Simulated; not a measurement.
# Al6Co5Ru: further runs on a relaxed guess, part 2 of 3

Aim: for this structure of Al6Co5Ru, see whether it has a gap, which orbitals make up the states near it and how charge is shared, tighten the relaxation and compute its phonons.

DFT PBE, scalar-relativistic, plane waves, PAW.

## Step 4: A look at that input

This run ends as converged. That alone doesn't make the input a sound one.

Look at the input: total_charge is -1. The typed charge changes the electron count, so this is no longer the system that was meant.

To undo it: delete total_charge (the default then holds).

```csv
run,ending,energy change,pressure (GPa),gap (eV),force (eV/Å),cycles,time
step 2,converged,-,0.0,0.00,0.01,9,98 s
altered,converged,not comparable,-7.2,0.00,0.10,11,2.8 min
```

After a change of charge the difference of the totals has no physical meaning; the pressure goes from 0.0 to -7.2 GPa and the largest force goes from 0.01 to 0.10 eV/Å. A charged periodic cell is neutralised by a uniform background, so its energy and pressure also depend on the cell's size.

## Step 5: A stricter relaxation, on the response runs' mesh and smearing

Contents of input.yaml:

```yaml
crystal:
  lattice:
    - [4.0770455279, 0.0, 0.0]
    - [0.0, 4.0770455279, 0.0]
    - [0.0, 0.0, 8.6387101895]
  atoms:
    - { symbol: Al, position: [0.5, 0.0, 0.0] }
    - { symbol: Al, position: [0.5, 0.0, 0.32992361] }
    - { symbol: Al, position: [0.5, 0.0, 0.67007639] }
    - { symbol: Al, position: [0.0, 0.5, 0.0] }
    - { symbol: Al, position: [0.0, 0.5, 0.32992361] }
    - { symbol: Al, position: [0.0, 0.5, 0.67007639] }
    - { symbol: Co, position: [0.5, 0.5, 0.1625031781] }
    - { symbol: Co, position: [0.5, 0.5, 0.8374968219] }
    - { symbol: Co, position: [0.0, 0.0, 0.1635966848] }
    - { symbol: Co, position: [0.0, 0.0, 0.5] }
    - { symbol: Co, position: [0.0, 0.0, 0.8364033152] }
    - { symbol: Ru, position: [0.5, 0.5, 0.5] }
basis:
  ecutwfc: 420
kpoints:
  mp_grid: { grid: [10, 10, 6] }
hamiltonian:
  xc: pbe
scf:
  occupations: { method: fermi_dirac, width: 0.15 }
output:
  forces: true
  stress: true
  eigenvalues: true
relax:
  adjacent_minimum: "off"
  f_tol: 0.001
  max_steps: 60
  cell: { stress_tol: 0.01 }
```

Command:

```sh
$ dft run input.yaml --threads 4 --pin off --max-ram 8192MiB --backend cpu --events-out ev --progress --plain --runs-dir out
```

The program printed:

```text
Warning: RAYON_NUM_THREADS=4 ignored (pool sized by the plan → 4); use --threads N
band count auto-derived: 73 (N_el = 119.0; filled up to band 60; 72 by the electrons, moments and atoms)
Engine: dft, x86_64-unknown-linux-gnu
Pseudopotentials: kind: paw
Pseudopotential: Al, paw, valence charge 3, recommended cutoff 420 eV (normal), Al.paw
Pseudopotential: Co, paw, valence charge 17, recommended cutoff 420 eV (normal), Co.paw
Pseudopotential: Ru, paw, valence charge 16, recommended cutoff 420 eV (normal), Ru.paw
Functional definition: PBE
  parameter kappa = 0.804
  parameter beta = 0.06672455060314922
  exchange = pbe_x(kappa = kappa, mu = beta*pi^2/3)
  correlation = pbe_c(beta = beta)
Crystal: 12 atoms, lattice volume = 143.595 Å³
Basis set: ecut = 420 eV, 2789 PW (Γ), exchange–correlation on 60×60×120 points (8 copies of the dense FFT grid, shifted against one another)
Bands: 73, of which v1, the nominal top of the filled ones, is band 60 counted from 1 (59 counted from 0)
Symmetry: 16 space group operations
Space group: P4/mmm (ITA 123), of the structure as read, at distance tolerance 5.2e-5 Å
k-points: 84 of 600
Non-local potential: Al, projectors of the file, l = 0: 2, l = 1: 2, l = 2: 1
Non-local potential: Co, projectors of the file, l = 0: 3, l = 1: 2, l = 2: 3, l = 3: 1
Non-local potential: Ru, projectors of the file, l = 0: 3, l = 1: 2, l = 2: 2, l = 3: 1
PAW form: soft (Blöchl's): semilocal exchange-correlation on the pseudo side does not see the compensation charge
PAW one-centre angular grid: Al, 110 points (default); XC on 64 Gauss nodes
PAW one-centre angular grid: Co, 590 points (default); XC on 64 Gauss nodes
PAW one-centre angular grid: Ru, 590 points (default); XC on 64 Gauss nodes
Initial density: superposition of atomic densities (neutral atoms: chi_scale 0, normalization atom), corrected by the library's trained network
Initial wavefunctions: pseudopotential atomic-orbital guess
Functional: x = pbe(κ = 0.804, μ = 0.2195149727645171), c = pbe(β = 0.06672455060314922)
SCF iter   1: F=—  HF=-34741.915458 eV  |F-HF|=—  |Δ(HF+E_count)|=         —  Δρ=9.21e-3  dr2=1.15e-1  ethr=1.77e-3  ⟨swp⟩=9.0  Hψ=26144  notcnv=0  defer=1
preconditioner: auto → Kerker (q_TF=auto, 2.644 Å⁻¹)  [metal: Δε(μ)=0.008 eV  Ē_g=5.896 eV  σ=0.150 eV  W_gap=0.01  n_scr=46 (ndim 8)  ℏωp=26.1 eV  f_vac=0.000  D(μ)=4.48/eV (n_scr^D=38)]
SCF iter   2: F=—  HF=-34741.910522 eV  |F-HF|=—  |Δ(HF+E_count)|=   4.94e-3  Δρ=4.16e-3  dr2=2.84e-2  ethr=9.65e-5  ⟨swp⟩=1.0  Hψ=7057  notcnv=0  defer=1
SCF iter   3: F=—  HF=-34741.908785 eV  |F-HF|=—  |Δ(HF+E_count)|=   1.74e-3  Δρ=7.81e-4  dr2=9.07e-4  ethr=2.39e-5  ⟨swp⟩=1.0  Hψ=6096  notcnv=0  defer=1
SCF iter   4: F=—  HF=-34741.908775 eV  |F-HF|=—  |Δ(HF+E_count)|=   9.30e-6  Δρ=1.83e-4  dr2=1.96e-4  ethr=7.62e-7  ⟨swp⟩=2.1  Hψ=8357  notcnv=0  defer=1
SCF iter   5: F=—  HF=-34741.908765 eV  |F-HF|=—  |Δ(HF+E_count)|=   1.02e-5  Δρ=1.86e-4  dr2=4.62e-5  ethr=1.65e-7  ⟨swp⟩=1.9  Hψ=9197  notcnv=0  defer=1
SCF iter   6: F=—  HF=-34741.909043 eV  |F-HF|=—  |Δ(HF+E_count)|=   2.78e-4  Δρ=4.22e-5  dr2=5.78e-6  ethr=3.88e-8  ⟨swp⟩=2.5  Hψ=9262  notcnv=0  defer=1
SCF iter   7: F=—  HF=-34741.909043 eV  |F-HF|=—  |Δ(HF+E_count)|=   3.73e-7  Δρ=2.03e-5  dr2=7.61e-7  ethr=4.85e-9  ⟨swp⟩=1.0  Hψ=6152  notcnv=0  defer=1
SCF iter   8: F=-34741.909043 eV  HF=-34741.909043 eV  |F-HF|=6.66e-8  |Δ(HF+E_count)|=   3.46e-8  Δρ=8.70e-6  dr2=8.96e-8  ethr=8.40e-11  ⟨swp⟩=5.5  Hψ=25159  notcnv=0
SCF 1 converged in 8 iterations: F = -34741.909043 eV  dr2 = 8.96e-8
relax step   1: F+E_penalty+E_count = -34741.90904293 eV  Δ(F+E_penalty+E_count) = +0.000e0 eV  max|allowed force component| = 8.913e-2 eV/Å  Δτ_max = 0.0000 Å  P = +0.352 GPa  Ω = 143.595 Å³  (8 SCF iters, dr2 threshold 1.00e-7 eV, accepted)
Crystal: 12 atoms, lattice volume = 143.804 Å³
Initial density: handed on by an earlier stage of this run
Initial wavefunctions: those handed on with the density
iter 1 solved again at ethr=3.74e-6 eV; its pass at ethr=3.10e-3 eV (dr2=4.45e-3 eV) is discarded
SCF iter   1: F=—  HF=-34741.910198 eV  |F-HF|=—  |Δ(HF+E_count)|=         —  Δρ=1.24e-3  dr2=4.47e-3  ethr=3.74e-6  ⟨swp⟩=1.0  Hψ=20289  notcnv=0
preconditioner: auto → Kerker (q_TF=auto, 2.644 Å⁻¹)  [metal: Δε(μ)=0.002 eV  Ē_g=5.886 eV  σ=0.150 eV  W_gap=0.00  n_scr=46 (ndim 8)  ℏωp=26.1 eV  f_vac=0.000  D(μ)=4.72/eV (n_scr^D=38)]
SCF iter   2: F=—  HF=-34741.910113 eV  |F-HF|=—  |Δ(HF+E_count)|=   8.54e-5  Δρ=6.12e-4  dr2=1.71e-3  ethr=3.74e-6  ⟨swp⟩=1.0  Hψ=6132  notcnv=0
SCF iter   3: F=—  HF=-34741.910019 eV  |F-HF|=—  |Δ(HF+E_count)|=   9.42e-5  Δρ=1.37e-4  dr2=1.57e-4  ethr=1.44e-6  ⟨swp⟩=1.0  Hψ=6132  notcnv=0
SCF iter   4: F=—  HF=-34741.910257 eV  |F-HF|=—  |Δ(HF+E_count)|=   2.38e-4  Δρ=6.99e-5  dr2=6.69e-6  ethr=1.32e-7  ⟨swp⟩=1.0  Hψ=6132  notcnv=0
SCF iter   5: F=—  HF=-34741.910256 eV  |F-HF|=—  |Δ(HF+E_count)|=   9.18e-7  Δρ=2.97e-5  dr2=1.43e-6  ethr=5.62e-9  ⟨swp⟩=2.0  Hψ=7754  notcnv=0
SCF iter   6: F=-34741.910255 eV  HF=-34741.910256 eV  |F-HF|=1.76e-7  |Δ(HF+E_count)|=   4.25e-8  Δρ=1.09e-5  dr2=1.89e-7  ethr=4.17e-10  ⟨swp⟩=5.6  Hψ=21066  notcnv=0
SCF 2 converged in 6 iterations: F = -34741.910255 eV  dr2 = 1.89e-7
relax step   2: F+E_penalty+E_count = -34741.91025546 eV  Δ(F+E_penalty+E_count) = -1.213e-3 eV  max|allowed force component| = 2.678e-2 eV/Å  Δτ_max = 0.0050 Å  P = +0.060 GPa  Ω = 143.804 Å³  energy of the carried Pulay correction = -1.356e-4 eV  (6 SCF iters, dr2 threshold 4.97e-7 eV, accepted)
Crystal: 12 atoms, lattice volume = 143.846 Å³
iter 1 solved again at ethr=3.66e-7 eV; its pass at ethr=3.10e-3 eV (dr2=4.36e-4 eV) is discarded
SCF iter   1: F=—  HF=-34741.910133 eV  |F-HF|=—  |Δ(HF+E_count)|=         —  Δρ=4.20e-4  dr2=4.36e-4  ethr=3.66e-7  ⟨swp⟩=1.0  Hψ=20260  notcnv=0
preconditioner: auto → Kerker (q_TF=auto, 2.643 Å⁻¹)  [metal: Δε(μ)=0.002 eV  Ē_g=5.883 eV  σ=0.150 eV  W_gap=0.00  n_scr=46 (ndim 8)  ℏωp=26.1 eV  f_vac=0.000  D(μ)=4.71/eV (n_scr^D=38)]
SCF iter   2: F=—  HF=-34741.910127 eV  |F-HF|=—  |Δ(HF+E_count)|=   5.60e-6  Δρ=2.12e-4  dr2=1.57e-4  ethr=3.66e-7  ⟨swp⟩=1.0  Hψ=6132  notcnv=0
SCF iter   3: F=—  HF=-34741.910116 eV  |F-HF|=—  |Δ(HF+E_count)|=   1.16e-5  Δρ=4.25e-5  dr2=1.10e-5  ethr=1.32e-7  ⟨swp⟩=1.0  Hψ=6132  notcnv=0
SCF iter   4: F=—  HF=-34741.910358 eV  |F-HF|=—  |Δ(HF+E_count)|=   2.42e-4  Δρ=2.28e-5  dr2=7.25e-7  ethr=9.22e-9  ⟨swp⟩=2.2  Hψ=7602  notcnv=0
SCF iter   5: F=—  HF=-34741.910358 eV  |F-HF|=—  |Δ(HF+E_count)|=   9.33e-8  Δρ=1.14e-5  dr2=2.36e-7  ethr=6.09e-10  ⟨swp⟩=2.0  Hψ=7720  notcnv=0
SCF iter   6: F=—  HF=-34741.910358 eV  |F-HF|=—  |Δ(HF+E_count)|=   9.44e-9  Δρ=4.89e-6  dr2=6.07e-8  ethr=1.98e-10  ⟨swp⟩=1.0  Hψ=6132  notcnv=0
SCF iter   7: F=-34741.910358 eV  HF=-34741.910358 eV  |F-HF|=4.98e-9  |Δ(HF+E_count)|=   3.05e-9  Δρ=2.00e-6  dr2=4.99e-9  ethr=3.77e-11  ⟨swp⟩=3.3  Hψ=16500  notcnv=0
SCF 3 converged in 7 iterations: F = -34741.910358 eV  dr2 = 4.99e-9
relax step   3: F+E_penalty+E_count = -34741.91035798 eV  Δ(F+E_penalty+E_count) = -1.025e-4 eV  max|allowed force component| = 4.003e-3 eV/Å  Δτ_max = 0.0018 Å  P = -0.002 GPa  Ω = 143.846 Å³  energy of the carried Pulay correction = -1.629e-4 eV  (7 SCF iters, dr2 threshold 4.48e-8 eV, accepted)
Crystal: 12 atoms, lattice volume = 143.844 Å³
iter 1 solved again at ethr=6.87e-9 eV; its pass at ethr=3.10e-3 eV (dr2=8.17e-6 eV) is discarded
SCF iter   1: F=—  HF=-34741.910106 eV  |F-HF|=—  |Δ(HF+E_count)|=         —  Δρ=5.23e-5  dr2=7.93e-6  ethr=6.87e-9  ⟨swp⟩=2.2  Hψ=22355  notcnv=0
preconditioner: auto → Kerker (q_TF=auto, 2.643 Å⁻¹)  [metal: Δε(μ)=0.011 eV  Ē_g=5.883 eV  σ=0.150 eV  W_gap=0.02  n_scr=46 (ndim 8)  ℏωp=26.1 eV  f_vac=0.000  D(μ)=4.70/eV (n_scr^D=38)]
SCF iter   2: F=—  HF=-34741.910363 eV  |F-HF|=—  |Δ(HF+E_count)|=   2.57e-4  Δρ=3.00e-5  dr2=3.82e-6  ethr=6.67e-9  ⟨swp⟩=1.8  Hψ=6438  notcnv=0
SCF iter   3: F=—  HF=-34741.910362 eV  |F-HF|=—  |Δ(HF+E_count)|=   6.46e-7  Δρ=8.13e-6  dr2=1.09e-7  ethr=3.21e-9  ⟨swp⟩=2.1  Hψ=8568  notcnv=0
SCF iter   4: F=—  HF=-34741.910362 eV  |F-HF|=—  |Δ(HF+E_count)|=   1.15e-8  Δρ=2.79e-6  dr2=2.33e-8  ethr=9.13e-11  ⟨swp⟩=2.0  Hψ=8009  notcnv=0
SCF iter   5: F=—  HF=-34741.910362 eV  |F-HF|=—  |Δ(HF+E_count)|=   3.23e-9  Δρ=8.59e-7  dr2=2.73e-9  ethr=1.96e-11  ⟨swp⟩=1.1  Hψ=6456  notcnv=0
SCF iter   6: F=-34741.910362 eV  HF=-34741.910362 eV  |F-HF|=5.38e-10  |Δ(HF+E_count)|=  4.15e-10  Δρ=4.91e-7  dr2=6.16e-10  ethr=1.00e-12  ⟨swp⟩=4.0  Hψ=19567  notcnv=0
SCF 4 converged in 6 iterations: F = -34741.910362 eV  dr2 = 6.16e-10
relax step   4: F+E_penalty+E_count = -34741.91036193 eV  Δ(F+E_penalty+E_count) = -3.954e-6 eV  max|allowed force component| = 1.349e-4 eV/Å  Δτ_max = 0.0003 Å  P = -0.000 GPa  Ω = 143.844 Å³  energy of the carried Pulay correction = -1.617e-4 eV  (6 SCF iters, dr2 threshold 1.00e-9 eV, accepted)
Initial wavefunctions: pseudopotential atomic-orbital guess (no wavefunctions were taken with the density)
iter 1 solved again at ethr=1.99e-6 eV; its pass at ethr=3.10e-3 eV (dr2=2.37e-3 eV) is discarded
SCF iter   1: F=—  HF=-34741.910263 eV  |F-HF|=—  |Δ(HF+E_count)|=         —  Δρ=5.11e-5  dr2=9.29e-8  ethr=1.99e-6  ⟨swp⟩=2.7  Hψ=37714  notcnv=0
eigensolver tolerance schedule: the retry pair's looser diagonalisation over-reported the residual by 25455.66 of it (diagonalisation noise at an unbounded share of the residual, at the tolerance the schedule requests for it); recorded, not acted on — ethr = c·dr2/N_el stays at c = 1.0e-1
SCF iter   2: F=—  HF=-34741.910527 eV  |F-HF|=—  |Δ(HF+E_count)|=   2.64e-4  Δρ=2.69e-5  dr2=5.24e-8  ethr=7.81e-11  ⟨swp⟩=3.0  Hψ=16098  notcnv=0
SCF iter   3: F=—  HF=-34741.910529 eV  |F-HF|=—  |Δ(HF+E_count)|=   1.49e-6  Δρ=7.42e-6  dr2=4.28e-9  ethr=4.40e-11  ⟨swp⟩=1.0  Hψ=6132  notcnv=0
SCF iter   4: F=—  HF=-34741.910529 eV  |F-HF|=—  |Δ(HF+E_count)|=   1.25e-7  Δρ=2.00e-7  dr2=5.17e-11  ethr=3.60e-12  ⟨swp⟩=2.7  Hψ=10669  notcnv=0
SCF iter   5: F=—  HF=-34741.910529 eV  |F-HF|=—  |Δ(HF+E_count)|=  2.91e-11  Δρ=2.15e-7  dr2=2.85e-11  ethr=1.00e-12  ⟨swp⟩=1.0  Hψ=6132  notcnv=0
SCF iter   6: F=-34741.910529 eV  HF=-34741.910529 eV  |F-HF|=1.46e-11  |Δ(HF+E_count)|=  5.82e-11  Δρ=3.87e-8  dr2=1.70e-12  ethr=1.00e-12  ⟨swp⟩=5.0  Hψ=26889  notcnv=0
SCF 5 converged in 6 iterations: F = -34741.910529 eV  dr2 = 1.70e-12
relax step   5: F+E_penalty+E_count = -34741.91052892 eV  Δ(F+E_penalty+E_count) = -1.670e-4 eV  max|allowed force component| = 1.374e-4 eV/Å  Δτ_max = 0.0000 Å  P = +0.001 GPa  Ω = 143.844 Å³  stress off target by 2.58e-3 GPa  SCF on the basis re-selected at this cell (its energy is not comparable with the rows above)  (6 SCF iters)
basis re-selected at this cell: Δ(F+E_penalty+E_count) = -1.670e-4 eV, ΔP = +0.002 GPa vs the last step (what re-selecting the basis moved, of the pressure what is left beyond the Pulay correction that the steps carried, after the strain that the cell walked since its last selection, with what the two solves' SCF thresholds leave and, on support functions, any second-order correction that the steps lacked; it is no measure of the basis error at this ecutwfc). This SCF's stress stands 2.58e-3 GPa from its target on what of the cell is left free (relax.cell.stress_tol is 1.00e-2 GPa) and its largest allowed force component is 1.37e-4 eV/Å (relax.f_tol is 1.00e-3 eV/Å): within both
SCF converged after 6 iterations
Free energy (F): -34741.910529 eV
Harris-Foulkes:  -34741.910529 eV  (|F-HF|=1.46e-11)
Internal energy: -34741.526850 eV  (E = F + TS)
E sigma→0 (E₀):  -34741.718689 eV
Entropy (-TS):   -0.383679 eV (-31.973 meV/atom)
Fermi energy:    14.546082 eV
--- Per-component energies (eV) ---
  E_band       = -1547.939721
  E_kinetic    = 2957.676101
  E_local      = -20304.009120  (includes V_loc(G=0)·N_el)
  E_nonlocal   = 2687.909022
  E_hartree    = 8638.349832
  E_xc         = -1235.192295
  E_vxc        = -1453.765175  (∫ρ·V_xc dr)
  E_paw        = -13855.101024  (= ΣΔE_a)
  E_vpaw       = -2712.450484  (= ΣTr[D̂ρ^β])
  E_aug_tail   = 0.000211  (compensation charges beyond the density's cutoff)
  E_ewald      = -13631.159575
  E_smearing   = -0.383679  (= −TS)
  E_closure    = -0.000000  (closes the sum)
  Σ components = -34741.910529   (vs F -34741.910529, Δ=0.00e0)
--- Forces (eV/Å), atoms counted from 1 ---
  atom   1  Al     0.00000000     0.00000000     0.00000000
  atom   2  Al     0.00000000     0.00000000     0.00000810
  atom   3  Al     0.00000000     0.00000000    -0.00000810
  atom   4  Al     0.00000000     0.00000000     0.00000000
  atom   5  Al     0.00000000     0.00000000     0.00000810
  atom   6  Al     0.00000000     0.00000000    -0.00000810
  atom   7  Co     0.00000000     0.00000000    -0.00004504
  atom   8  Co     0.00000000     0.00000000     0.00004504
  atom   9  Co     0.00000000     0.00000000     0.00013745
  atom  10  Co    -0.00000000    -0.00000000     0.00000000
  atom  11  Co    -0.00000000     0.00000000    -0.00013745
  atom  12  Ru     0.00000000     0.00000000     0.00000000
  max |Σ_I F_I| component: 2.60e-18 eV/Å
--- Stress (GPa, compression-positive) ---
        0.000530       0.000000       0.000000
        0.000000       0.000530       0.000000
        0.000000       0.000000       0.002578
  P = ⅓ Tr σ = 0.0012 GPa (0.012 kbar)
--- Band table (eV; the first three rows and the last of 84) ---
  k-point 0: bands = ["-80.0361", "-80.0343", "-80.0092", "-80.0075", "-79.8350", "-57.4452", "-43.3619", "-43.3619", "-43.3597", "-43.3597", "-43.3541", "-43.3295", "-43.3234", "-43.3234", "-43.3215", "-43.3215", "-43.3175", "-43.2956", "-43.1625", "-43.1380", "-43.1380", "-27.5545", "-27.5159", "-27.5159", "3.8423", "5.8331", "5.9456", "9.1168", "10.0636", "10.2293", "10.4219", "10.5576", "10.5576", "10.6458", "11.0270", "11.0270", "11.5125", "11.5167", "11.8561", "12.0444", "12.1739", "12.1739", "12.2347", "13.1675", "13.1675", "13.1841", "13.1841", "13.3117", "13.3117", "13.6420", "13.6479", "13.8526", "13.9201", "13.9847", "13.9847", "14.3399", "14.4321", "14.4541", "15.2002", "15.3700", "15.7488", "15.8819", "15.8819", "16.0916", "16.0916", "16.9714", "17.2349", "18.0004", "18.0796", "18.2013", "19.3451", "20.4841", "20.4841"]
  k-point 1: bands = ["-80.0362", "-80.0343", "-80.0093", "-80.0076", "-79.8350", "-57.4452", "-43.3619", "-43.3619", "-43.3597", "-43.3597", "-43.3541", "-43.3295", "-43.3234", "-43.3234", "-43.3215", "-43.3215", "-43.3178", "-43.2954", "-43.1625", "-43.1380", "-43.1380", "-27.5545", "-27.5159", "-27.5159", "3.8993", "5.2892", "6.5774", "9.1393", "9.7348", "9.9605", "10.5081", "10.5383", "10.5383", "10.9199", "11.0839", "11.0839", "11.5257", "11.5868", "11.8860", "12.0074", "12.0578", "12.0578", "12.2633", "13.0912", "13.0912", "13.1287", "13.3510", "13.3510", "13.4183", "13.4183", "13.8534", "13.9191", "13.9497", "13.9497", "14.1332", "14.3402", "14.4321", "14.4541", "15.2003", "15.2414", "15.3735", "15.3735", "16.1007", "16.5881", "16.5881", "16.9711", "17.2568", "17.9720", "18.1415", "18.1561", "19.1934", "20.1203", "20.5765"]
  k-point 2: bands = ["-80.0362", "-80.0343", "-80.0093", "-80.0076", "-79.8350", "-57.4452", "-43.3619", "-43.3619", "-43.3597", "-43.3597", "-43.3542", "-43.3295", "-43.3234", "-43.3234", "-43.3215", "-43.3215", "-43.3182", "-43.2949", "-43.1626", "-43.1380", "-43.1380", "-27.5545", "-27.5159", "-27.5159", "4.0654", "4.7958", "7.3338", "8.9631", "9.1936", "9.8020", "10.5066", "10.5066", "10.6235", "11.1305", "11.2169", "11.2169", "11.5458", "11.7024", "11.8393", "11.8393", "11.9470", "12.0105", "12.3044", "12.6585", "13.0300", "13.0300", "13.5237", "13.5237", "13.7691", "13.7691", "13.8552", "13.8566", "13.8566", "13.9170", "14.3406", "14.4323", "14.4539", "14.4933", "14.7990", "14.7990", "15.1576", "15.2004", "16.7576", "16.9703", "17.0775", "17.0775", "17.3457", "17.9443", "18.0348", "18.2680", "18.8970", "19.1847", "20.6568"]
  k-point 83: bands = ["-80.0359", "-80.0341", "-80.0095", "-80.0078", "-79.8350", "-57.4449", "-43.3653", "-43.3653", "-43.3627", "-43.3627", "-43.3536", "-43.3292", "-43.3209", "-43.3209", "-43.3189", "-43.3189", "-43.3185", "-43.2949", "-43.1625", "-43.1383", "-43.1383", "-27.5529", "-27.5216", "-27.5216", "8.0810", "8.0810", "8.4435", "8.5530", "8.5530", "8.6284", "8.6645", "8.9605", "9.2229", "9.2229", "11.4587", "11.7928", "12.0520", "12.1807", "12.2188", "12.2188", "12.3377", "12.4960", "12.5027", "12.5148", "12.6554", "12.6554", "12.8770", "12.9426", "12.9426", "13.0141", "13.0305", "13.1275", "13.1796", "13.2369", "13.2369", "13.3757", "13.7837", "13.7837", "13.9683", "13.9683", "14.5071", "14.5798", "14.7927", "14.8001", "15.4856", "15.4980", "17.5396", "17.7514", "18.5461", "18.5461", "21.0967", "21.0967", "21.8324"]
--- Relaxed structure (4 steps of the walk, 4 accepted, 1 SCFs on fresh bases) ---
  F+E_penalty+E_count = -34741.91052892 eV   max|allowed force component| = 1.374e-4 eV/Å   (the final SCF, on the basis selected at the relaxed cell)
  cell:  # Å, volume = 143.8439 Å³
    - [4.0796452427970324, 3.7486887238902903e-35, 0.0]
    - [3.7486887238902903e-35, 4.0796452427970324, 0.0]
    - [0.0, 0.0, 8.642642201579639]
  atoms:
    - { symbol: Al, position: [0.5, -2.272923796304897e-37, -2.0917516401991507e-21] }
    - { symbol: Al, position: [0.5, 1.6482301525001605e-37, 0.329125491542856] }
    - { symbol: Al, position: [0.5, 1.1869179232289824e-37, 0.670874508457144] }
    - { symbol: Al, position: [-9.043641828003842e-37, 0.5, -2.0917516401991507e-21] }
    - { symbol: Al, position: [-4.430519535292001e-37, 0.5, 0.329125491542856] }
    - { symbol: Al, position: [-7.400217011225292e-38, 0.5, 0.670874508457144] }
    - { symbol: Co, position: [0.5, 0.5, 0.1624670815355233] }
    - { symbol: Co, position: [0.5, 0.5, 0.8375329184644766] }
    - { symbol: Co, position: [2.258507789140172e-37, -2.4026678607874155e-39, 0.16346463255423646] }
    - { symbol: Co, position: [2.489163903775764e-37, -1.1196432231269362e-37, 0.5] }
    - { symbol: Co, position: [-1.4319900450293002e-37, 7.256056939577998e-38, 0.8365353674457635] }
    - { symbol: Ru, position: [0.5, 0.5, 0.5] }
```

Run time: 2.9 min. Hardware: 4 threads of Intel Xeon at 2.50GHz (Skylake/Cascade Lake), shared host; peak memory 1.1 GiB.

Relaxation path:

```
step  energy from step 1 (eV/cell)  largest force component (eV/Å)  pressure (GPa)  volume (Å³)
   1                        0.0000                          0.0891            0.35       143.60
   2                       -0.0012                          0.0268            0.06       143.80
   3                       -0.0013                          0.0040            0.00       143.85
   4                       -0.0013                          0.0001            0.00       143.84
   5                       -0.0015                          0.0001            0.00       143.84
```

Step 1 is the start. Step 5 repeats the geometry before it on a plane-wave basis chosen anew for that cell, so its energy need not be comparable with the rows above.

|  | before | after | change |
| --- | --- | --- | --- |
| a (Å) | 4.077 | 4.080 | +0.1 % |
| b (Å) | 4.077 | 4.080 | +0.1 % |
| c (Å) | 8.639 | 8.643 | 0.0 % |
| volume (Å³/atom) | 11.97 | 11.99 | +0.2 % |
| shortest distance (Å) | 2.475 | 2.476 | +0.1 % |
| space group (0.01 Å) | P4/mmm | P4/mmm | same |

The run keeps the 16 symmetry operations of the start, so it could not have lowered the symmetry.

(Continued in part 3 of 3.)
